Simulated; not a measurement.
# Si2Ni: energy landscapes, part 2 of 2

The task, for Si2Ni: freeze in mode 17 at growing amplitude and map the energy of atom 3 (Ni) over a plane.

DFT PBEsol, scalar-relativistic, plane waves, PAW.

## 7. Point x = 0.030 Å

The COD entry's cell or inner coordinates are ideal or old and differ from later refinements, so a difference from it is no clean test against experiment.

The input, input.yaml:

```yaml
crystal:
  lattice:
    - [0.0, -2.6957048444, -2.6957048444]
    - [-2.6957048444, 0.0, -2.6957048444]
    - [2.6957048444, 2.6957048444, -5.3914096888]
  atoms:
    - { symbol: Si, position: [0.1234174712, 0.1234174712, 0.6298188523] }
    - { symbol: Si, position: [0.6265825288, 0.6265825288, 0.1201811477] }
    - { symbol: Si, position: [0.3765825288, 0.3765825288, 0.8701811477] }
    - { symbol: Si, position: [0.8734174712, 0.8734174712, 0.3798188523] }
    - { symbol: Ni, position: [0.0001724059, 0.0001724059, -0.0004675622] }
    - { symbol: Ni, position: [0.4998275941, 0.4998275941, 0.5004675622] }
basis:
  ecutwfc: 420
kpoints:
  mp_grid: { grid: [12, 12, 14] }
hamiltonian:
  xc: pbesol
scf:
  occupations: { method: gaussian, width: 0.15 }
output:
  forces: true
  stress: true
  eigenvalues: true
```

On the command line:

```console
> dft run input.yaml --threads 2 --pin off --max-ram 5120MiB --backend cpu --events-out ev --progress --plain --runs-dir out
```

Output, cut to the lines that bear on the results:

```text
[...]
SCF converged after 7 iterations
Free energy (F): -14098.615956 eV
[...]
E sigma→0 (E₀):  -14098.605513 eV
Entropy (-TS):   -0.020885 eV (-3.481 meV/atom)
Fermi energy:    13.332783 eV
[...]
--- Forces (eV/Å), atoms counted from 1 ---
  atom   1  Si    -0.22975293    -0.22975293     0.23152289
  atom   2  Si     0.20221619     0.20221619    -0.20527453
  atom   3  Si     0.22975293     0.22975293    -0.23152289
  atom   4  Si    -0.20221619    -0.20221619     0.20527453
  atom   5  Ni     0.04580740     0.04580740    -0.04230084
  atom   6  Ni    -0.04580740    -0.04580740     0.04230084
[...]
--- Stress (GPa, compression-positive) ---
       -0.015266       0.034908      -0.043384
        0.034908      -0.015266      -0.043384
       -0.043384      -0.043384      -0.026734
  P = ⅓ Tr σ = -0.0191 GPa (-0.191 kbar)
--- Band table (eV; the first three rows and the last of 554) ---
[...]
```

Wall time 69 s (2 threads of Arm Neoverse N1, shared host); peak memory 1.1 GiB.

## 8. All points together

Collected from the runs (energy zero: the undisturbed cell):

```csv
x (Å),ΔE (meV/cell),force along the mode (eV/Å),pressure (GPa)
-0.120,364.3,6.075,2.0
-0.060,91.0,3.035,0.4
0.000,0.0,0.000,-0.2
0.030,22.8,-1.517,0.0
0.090,204.8,-4.553,1.1
```

## 9. The reference cell

The reference gives a free energy of -7049.3204 eV, pressure -0.13 GPa, largest force 0.000 eV/Å and gap on the mesh none (metal). It was computed beforehand with the settings of the runs below.

## 10. Setting up an energy map of one atom

Atom 3 (Ni) is moved by p along (0.000, 1.000, 0.000) and q along (0.000, 0.000, 1.000) (Å), all else fixed; its images in the other cells move with it. Points alike by symmetry are run once.

## 11. Point p = -0.200, q = -0.200

The input, input.yaml:

```yaml
crystal:
  lattice:
    - [0.0, 2.6957048444, 2.6957048444]
    - [2.6957048444, 0.0, 2.6957048444]
    - [2.6957048444, 2.6957048444, 0.0]
  atoms:
    - { symbol: Si, position: [0.25, 0.25, 0.25] }
    - { symbol: Si, position: [0.75, 0.75, 0.75] }
    - { symbol: Ni, position: [-0.0741920987, 0.0, 0.0] }
basis:
  ecutwfc: 420
kpoints:
  mp_grid: { grid: [16, 16, 16] }
hamiltonian:
  xc: pbesol
scf:
  occupations: { method: gaussian, width: 0.15 }
output:
  forces: true
  stress: true
  eigenvalues: true
```

On the command line:

```console
> dft run input.yaml --threads 2 --pin off --max-ram 5120MiB --backend cpu --events-out ev --progress --plain --runs-dir out
```

Output, cut to the lines that bear on the results:

```text
Warning: RAYON_NUM_THREADS=2 ignored (pool sized by the plan → 2); use --threads N
[...]
[... 4 set-up lines as earlier in the session ...]
[...]
Crystal: 3 atoms, lattice volume = 39.178 Å³
Basis set: ecut = 420 eV, 749 PW (Γ), exchange–correlation on 54×54×54 points (8 copies of the dense FFT grid, shifted against one another)
Bands: 17, of which v1, the nominal top of the filled ones, is band 13 counted from 1 (12 counted from 0)
[... 1 set-up line as earlier in the session ...]
Space group: Imm2 (ITA 44), of the structure as read, at distance tolerance 3.4e-5 Å
k-points: 621 of 4096 (time reversal used)
[...]
SCF iter   1: F=—  HF=-7048.898062 eV  |F-HF|=—  |Δ(HF+E_count)|=         —  Δρ=2.02e-2  dr2=9.33e-2  ethr=1.77e-3  ⟨swp⟩=5.0  Hψ=53996  notcnv=0
[...]
SCF iter   7: F=-7048.887001 eV  HF=-7048.887001 eV  |F-HF|=2.70e-9  |Δ(HF+E_count)|=   2.50e-8  Δρ=6.00e-6  dr2=1.51e-8  ethr=3.85e-10  ⟨swp⟩=4.1  Hψ=37754  notcnv=0
[...]
SCF converged after 7 iterations
Free energy (F): -7048.887001 eV
[...]
E sigma→0 (E₀):  -7048.881512 eV
Entropy (-TS):   -0.010978 eV (-3.659 meV/atom)
Fermi energy:    13.268948 eV
[...]
--- Forces (eV/Å), atoms counted from 1 ---
  atom   1  Si     0.78174082    -1.15048153    -1.15048153
  atom   2  Si    -0.78174082    -1.15048153    -1.15048153
  atom   3  Ni     0.00000000     2.30099346     2.30099346
[...]
--- Stress (GPa, compression-positive) ---
        7.666073       0.000000      -0.000000
       -0.000000       4.617937       6.780331
       -0.000000       6.780331       4.617937
  P = ⅓ Tr σ = 5.6340 GPa (56.340 kbar)
--- Band table (eV; the first three rows and the last of 621) ---
  k-point 0: bands = ["-91.1040", "-51.6858", "-51.6710", "-51.6114", "-0.6228", "7.8654", "7.9984", "8.0326", "9.5851", "9.6381", "12.9331", "14.5485", "14.7161", "15.0589", "15.5573", "16.0198", "16.1196"]
[...]
```

Run time: 30 s. Hardware: 2 threads of Arm Neoverse N1, shared host; peak memory 0.69 GiB.

## 12. At p = -0.200, q = 0.000

input.yaml, as its differences from that of step 11:

```diff
@@ -8,3 +8,3 @@
     - { symbol: Si, position: [0.75, 0.75, 0.75] }
-    - { symbol: Ni, position: [-0.0741920987, 0.0, 0.0] }
+    - { symbol: Ni, position: [-0.0370960494, 0.0370960494, -0.0370960494] }
 basis:
```

On the command line:

```console
> dft run input.yaml --threads 2 --pin off --max-ram 5120MiB --backend cpu --events-out ev --progress --plain --runs-dir out
```

Output, cut to the lines that bear on the results:

```text
Warning: RAYON_NUM_THREADS=2 ignored (pool sized by the plan → 2); use --threads N
[...]
[... 4 set-up lines as earlier in the session ...]
[...]
Crystal: 3 atoms, lattice volume = 39.178 Å³
Basis set: ecut = 420 eV, 749 PW (Γ), exchange–correlation on 54×54×54 points (8 copies of the dense FFT grid, shifted against one another)
Bands: 17, of which v1, the nominal top of the filled ones, is band 13 counted from 1 (12 counted from 0)
Symmetry: 8 space group operations
Space group: I4mm (ITA 107), of the structure as read, at distance tolerance 3.4e-5 Å
k-points: 349 of 4096 (time reversal used)
[...]
SCF iter   1: F=—  HF=-7049.130136 eV  |F-HF|=—  |Δ(HF+E_count)|=         —  Δρ=2.16e-2  dr2=1.10e-1  ethr=1.77e-3  ⟨swp⟩=5.0  Hψ=30229  notcnv=0
[...]
SCF iter   6: F=-7049.117471 eV  HF=-7049.117471 eV  |F-HF|=1.49e-8  |Δ(HF+E_count)|=   3.40e-7  Δρ=1.29e-5  dr2=9.49e-8  ethr=3.85e-10  ⟨swp⟩=5.8  Hψ=27910  notcnv=0
[...]
SCF converged after 6 iterations
Free energy (F): -7049.117471 eV
[...]
E sigma→0 (E₀):  -7049.112137 eV
Entropy (-TS):   -0.010669 eV (-3.556 meV/atom)
Fermi energy:    13.299733 eV
[...]
--- Forces (eV/Å), atoms counted from 1 ---
  atom   1  Si    -0.00000000    -1.01327546     0.00000000
  atom   2  Si     0.00000000    -1.01327546     0.00000000
  atom   3  Ni    -0.00000000     2.02649864    -0.00000000
[...]
--- Stress (GPa, compression-positive) ---
        3.508845       0.000000       0.000000
        0.000000       1.025690       0.000000
        0.000000       0.000000       3.508845
  P = ⅓ Tr σ = 2.6811 GPa (26.811 kbar)
--- Band table (eV; the first three rows and the last of 349) ---
  k-point 0: bands = ["-91.0683", "-51.6305", "-51.6305", "-51.5891", "-0.6241", "7.9415", "8.0398", "8.0398", "9.6670", "9.7120", "13.0248", "14.7109", "14.7109", "15.1824", "15.6322", "15.8374", "15.8374"]
[...]
```

Wall time 17 s (2 threads of Arm Neoverse N1, shared host); peak memory 0.52 GiB.

## 13. At p = -0.200, q = -0.100

input.yaml, as its differences from that of step 12:

```diff
@@ -8,3 +8,3 @@
     - { symbol: Si, position: [0.75, 0.75, 0.75] }
-    - { symbol: Ni, position: [-0.0370960494, 0.0370960494, -0.0370960494] }
+    - { symbol: Ni, position: [-0.0556440741, 0.0185480247, -0.0185480247] }
 basis:
```

On the command line:

```console
> dft run input.yaml --threads 2 --pin off --max-ram 5120MiB --backend cpu --events-out ev --progress --plain --runs-dir out
```

Output, cut to the lines that bear on the results:

```text
[...]
SCF converged after 7 iterations
Free energy (F): -7049.059798 eV
[...]
E sigma→0 (E₀):  -7049.054385 eV
Entropy (-TS):   -0.010825 eV (-3.608 meV/atom)
Fermi energy:    13.291975 eV
[...]
--- Forces (eV/Å), atoms counted from 1 ---
  atom   1  Si     0.38195883    -1.04755333    -0.57660282
  atom   2  Si    -0.38195883    -1.04755333    -0.57660282
  atom   3  Ni     0.00000000     2.09512379     1.15322157
[...]
--- Stress (GPa, compression-positive) ---
        4.550625       0.000000       0.000000
        0.000000       1.926706       3.430394
        0.000000       3.430395       3.803181
  P = ⅓ Tr σ = 3.4268 GPa (34.268 kbar)
--- Band table (eV; the first three rows and the last of 1098) ---
  k-point 0: bands = ["-91.0774", "-51.6444", "-51.6394", "-51.5962", "-0.6237", "7.9252", "8.0260", "8.0377", "9.6486", "9.6906", "13.0003", "14.6710", "14.7288", "15.1267", "15.5849", "15.8933", "15.9360"]
[...]
```

Wall time 53 s (2 threads of Arm Neoverse N1, shared host); peak memory 0.99 GiB.

## 14. At p = -0.100, q = 0.000

input.yaml, as its differences from that of step 13:

```diff
@@ -8,3 +8,3 @@
     - { symbol: Si, position: [0.75, 0.75, 0.75] }
-    - { symbol: Ni, position: [-0.0556440741, 0.0185480247, -0.0185480247] }
+    - { symbol: Ni, position: [-0.0185480247, 0.0185480247, -0.0185480247] }
 basis:
```

On the command line:

```console
> dft run input.yaml --threads 2 --pin off --max-ram 5120MiB --backend cpu --events-out ev --progress --plain --runs-dir out
```

Output, cut to the lines that bear on the results:

```text
[...]
SCF converged after 6 iterations
Free energy (F): -7049.269629 eV
[...]
E sigma→0 (E₀):  -7049.264528 eV
Entropy (-TS):   -0.010202 eV (-3.401 meV/atom)
Fermi energy:    13.321752 eV
[...]
--- Forces (eV/Å), atoms counted from 1 ---
  atom   1  Si    -0.00000000    -0.50744833     0.00000000
  atom   2  Si     0.00000000    -0.50744833    -0.00000000
  atom   3  Ni    -0.00000000     1.01483274    -0.00000000
[...]
--- Stress (GPa, compression-positive) ---
        0.785782       0.000000       0.000000
        0.000000       0.179855       0.000000
        0.000000       0.000000       0.785782
  P = ⅓ Tr σ = 0.5838 GPa (5.838 kbar)
--- Band table (eV; the first three rows and the last of 349) ---
  k-point 0: bands = ["-91.0445", "-51.5939", "-51.5939", "-51.5835", "-0.6239", "8.0193", "8.0440", "8.0440", "9.7380", "9.7490", "13.0806", "14.9477", "14.9477", "15.0955", "15.5636", "15.6428", "15.6428"]
[...]
```

Run time: 17 s. Hardware: 2 threads of Arm Neoverse N1, shared host; peak memory 0.52 GiB.

## 15. p = -0.100, q = -0.100

input.yaml, as its differences from that of step 14:

```diff
@@ -8,3 +8,3 @@
     - { symbol: Si, position: [0.75, 0.75, 0.75] }
-    - { symbol: Ni, position: [-0.0185480247, 0.0185480247, -0.0185480247] }
+    - { symbol: Ni, position: [-0.0370960494, 0.0, 0.0] }
 basis:
```

On the command line:

```console
> dft run input.yaml --threads 2 --pin off --max-ram 5120MiB --backend cpu --events-out ev --progress --plain --runs-dir out
```

Output, cut to the lines that bear on the results:

```text
Warning: RAYON_NUM_THREADS=2 ignored (pool sized by the plan → 2); use --threads N
[...]
[... 4 set-up lines as earlier in the session ...]
[...]
Crystal: 3 atoms, lattice volume = 39.178 Å³
Basis set: ecut = 420 eV, 749 PW (Γ), exchange–correlation on 54×54×54 points (8 copies of the dense FFT grid, shifted against one another)
Bands: 17, of which v1, the nominal top of the filled ones, is band 13 counted from 1 (12 counted from 0)
[... 2 set-up lines as earlier in the session ...]
k-points: 621 of 4096 (time reversal used)
[...]
SCF iter   1: F=—  HF=-7049.230730 eV  |F-HF|=—  |Δ(HF+E_count)|=         —  Δρ=2.24e-2  dr2=1.20e-1  ethr=1.77e-3  ⟨swp⟩=5.0  Hψ=53788  notcnv=0
[...]
SCF iter   6: F=-7049.217135 eV  HF=-7049.217135 eV  |F-HF|=1.64e-8  |Δ(HF+E_count)|=   2.42e-7  Δρ=1.12e-5  dr2=5.39e-8  ethr=3.85e-10  ⟨swp⟩=5.3  Hψ=47485  notcnv=0
[...]
SCF converged after 6 iterations
Free energy (F): -7049.217135 eV
[...]
E sigma→0 (E₀):  -7049.211938 eV
Entropy (-TS):   -0.010394 eV (-3.465 meV/atom)
Fermi energy:    13.314427 eV
[...]
--- Forces (eV/Å), atoms counted from 1 ---
  atom   1  Si     0.18664630    -0.52491420    -0.52491420
  atom   2  Si    -0.18664630    -0.52491420    -0.52491420
  atom   3  Ni     0.00000000     1.04977280     1.04977280
[...]
--- Stress (GPa, compression-positive) ---
        1.730506       0.000000      -0.000000
        0.000000       1.090108       1.733533
       -0.000000       1.733533       1.090108
  P = ⅓ Tr σ = 1.3036 GPa (13.036 kbar)
--- Band table (eV; the first three rows and the last of 621) ---
  k-point 0: bands = ["-91.0529", "-51.6067", "-51.6038", "-51.5885", "-0.6238", "7.9994", "8.0350", "8.0421", "9.7188", "9.7303", "13.0592", "14.8680", "14.9160", "15.0631", "15.5451", "15.7241", "15.7507"]
[...]
```

It took 30 s on 2 threads of Arm Neoverse N1, shared host; peak memory 0.69 GiB.

## 16. Results of the scan

Energy above the undisturbed cell in eV/cell; points alike by symmetry are filled in, and a dash was not computed:

| p \ q | -0.200 | -0.100 | 0.000 | 0.100 | 0.200 |
| --- | --- | --- | --- | --- | --- |
| -0.200 | 0.433 | 0.261 | 0.203 | 0.261 | 0.433 |
| -0.100 | 0.261 | 0.103 | 0.051 | 0.103 | 0.261 |
| 0.000 | 0.203 | 0.051 | 0.000 | 0.051 | 0.203 |
| 0.100 | 0.261 | 0.103 | 0.051 | 0.103 | 0.261 |
| 0.200 | 0.433 | 0.261 | 0.203 | 0.261 | 0.433 |

Pressure in GPa:

```
 p \ q  -0.200  -0.100  0.000  0.100  0.200
-0.200     5.6     3.4    2.7    3.4    5.6
-0.100     3.4     1.3    0.6    1.3    3.4
 0.000     2.7     0.6   -0.1    0.6    2.7
 0.100     3.4     1.3    0.6    1.3    3.4
 0.200     5.6     3.4    2.7    3.4    5.6
```

## 17. Results

This closing draws on all 2 parts.

| quantity | value |
| --- | --- |
| harmonic wavenumber of the mode (freezing in a mode) | 348 cm⁻¹ |
| the same from the force at an amplitude of 0.030 Å (freezing in a mode) | 348 cm⁻¹ |
| highest point (energy map of one atom) | 0.433 eV/cell at (p, q) = (-0.200, -0.200) |
| lowest point away from the origin (energy map of one atom) | 0.051 eV/cell at (-0.100, 0.000) |

**Reading.** Freezing in a mode: the force at the smallest amplitude gives 348 cm⁻¹ against 348 cm⁻¹ from the phonon run, so the curve is close to a parabola there. The undisturbed cell stays the lowest of the sampled points. Energy map of one atom: the undisturbed cell is the lowest computed point. Spin polarisation is off in the runs that give these values; a magnetic solution could lie lower.
